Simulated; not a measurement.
# SrAgO3 (Pm-3m): equation of state with a fit, by script

Where is the equilibrium volume of SrAgO3 (Pm-3m), and how stiff is it? The task is an equation of state with a fit, for SrAgO3 (Pm-3m).

All numbers are computed with the Python package of the program. Level of theory: DFT PBEsol, plane waves, PAW.

## (1) The system

Symmetry: Pm-3m, No. 221, cubic system. Conventional cell: a = 4.110 Å, b = 4.110 Å, c = 4.110 Å, α = 90.00°, β = 90.00°, γ = 90.00°. Around Sr (site symmetry m-3m) lie 12 O at 2.91 Å. Ag (site symmetry m-3m) has 6 O at 2.06 Å as nearest neighbours. O (site symmetry 4/mmm) has 2 Ag at 2.06 Å and 4 Sr at 2.91 Å as nearest neighbours.

The script holds or builds the structure itself.

## (2) The script

Contents of run_eos.py:

```python
"""Equation of state of SrAgO3."""

import dft as az
import numpy as np

VECTORS = np.array([
    [4.110248, 0.0, 0.0],
    [0.0, 4.110248, 0.0],
    [0.0, 0.0, 4.110248],
])
SITES = [
    ("Sr", (0.0, 0.0, 0.0)),
    ("Ag", (0.5, 0.5, 0.5)),
    ("O", (0.5, 0.5, 0.0)),
    ("O", (0.5, 0.0, 0.5)),
    ("O", (0.0, 0.5, 0.5)),
]


def make_crystal(cell):
    crystal = az.Crystal(lattice=az.Lattice.of(cell))
    for symbol, position in SITES:
        crystal = crystal.atom(symbol, position)
    return crystal

# uniform scaling of the cell
volumes, energies = [], []
for scale in np.linspace(0.92, 1.08, 7):
    cell = VECTORS * scale ** (1 / 3)
    job = make_crystal(cell).calculation()
    job = job.basis(550).functional("pbesol")
    job = job.occupations(az.OccupationsMethod.FERMI_DIRAC).scf(tolerance=1e-09)
    job = job.kpoints(6, 6, 6)
    r = job.run().report
    volumes.append(abs(np.linalg.det(cell)) / len(SITES))
    energies.append(r["free_energy_ev"] / len(SITES))
    print(f"V = {volumes[-1]:8.4f} A^3/atom  F = {energies[-1]:.5f} eV/atom")

# third-order Birch-Murnaghan: a cubic in V^(-2/3)
x = np.array(volumes) ** (-2 / 3)
poly = np.polynomial.Polynomial.fit(x, energies, 3).convert()
roots = poly.deriv().roots()
x0 = min((r.real for r in roots if abs(r.imag) < 1e-9 and poly.deriv(2)(r.real) > 0), key=lambda r: abs(r - x.mean()))
v0 = x0 ** -1.5
b0 = 4 / 9 * poly.deriv(2)(x0) * v0 ** (-7 / 3) * 160.21766
b1 = 4 + 2 / 3 * x0 * poly.deriv(3)(x0) / poly.deriv(2)(x0)
print(f"V0 = {v0:.4f} A^3/atom, B0 = {b0:.1f} GPa, dB/dP = {b1:.2f}")
```

## (3) The run

Launch:

```
$ python run_eos.py
```

What it wrote:

```text
V =  12.7768 A^3/atom  F = -2538.96921 eV/atom
V =  13.1471 A^3/atom  F = -2538.96934 eV/atom
V =  13.5175 A^3/atom  F = -2538.96172 eV/atom
V =  13.8878 A^3/atom  F = -2538.94760 eV/atom
V =  14.2582 A^3/atom  F = -2538.92802 eV/atom
V =  14.6285 A^3/atom  F = -2538.90387 eV/atom
V =  14.9988 A^3/atom  F = -2538.87590 eV/atom
V0 = 12.9647 A^3/atom, B0 = 127.4 GPa, dB/dP = 5.09
```

It took 25 s on 1 thread of Arm Neoverse V1, shared host; peak memory 0.44 GiB.

## (4) The runs side by side

The 7 runs, in the order started:

```tsv
run	volume (Å³/atom)	energy from run 2 (meV/atom)	SCF cycles	CPU time (s)
1	12.777	0.12	9	3.1
2	13.147	0.00	9	3
3	13.517	7.62	9	3
4	13.888	21.74	9	3.1
5	14.258	41.32	9	3.2
6	14.629	65.47	8	3
7	14.999	93.43	9	4.1
```

Energies are free energies F = E - TS of the smeared occupations. 

## (5) Results

| quantity | value |
| --- | --- |
| runs compared | 7 |
| range of energy | 93.43 meV/atom |
| lowest point, volume (Å³/atom) | 13.147 |
| equilibrium volume (fit) | 12.96 Å³/atom |
| bulk modulus (fit) | 127 GPa |

A third-order Birch-Murnaghan fit through the 7 points has its minimum at 12.96 Å³ an atom, 6.6 % below the typed cell, with a bulk modulus of 127 GPa and dB/dP = 5.1. From that minimum the energy rises by 1.1 meV an atom on the compressed side and 94.4 meV on the expanded side. The window is off centre, so dB/dP is rough. Caveats:
- The cell holds an odd number of electrons and is run without spin, so a magnetic state may lie lower.
- The mesh is modest for a metal, so energies can be off by several to tens of meV an atom and pressures by half a GPa or more; differences at equal mesh fare better.
- This cell is a computed structure, which may not be the phase found in nature.
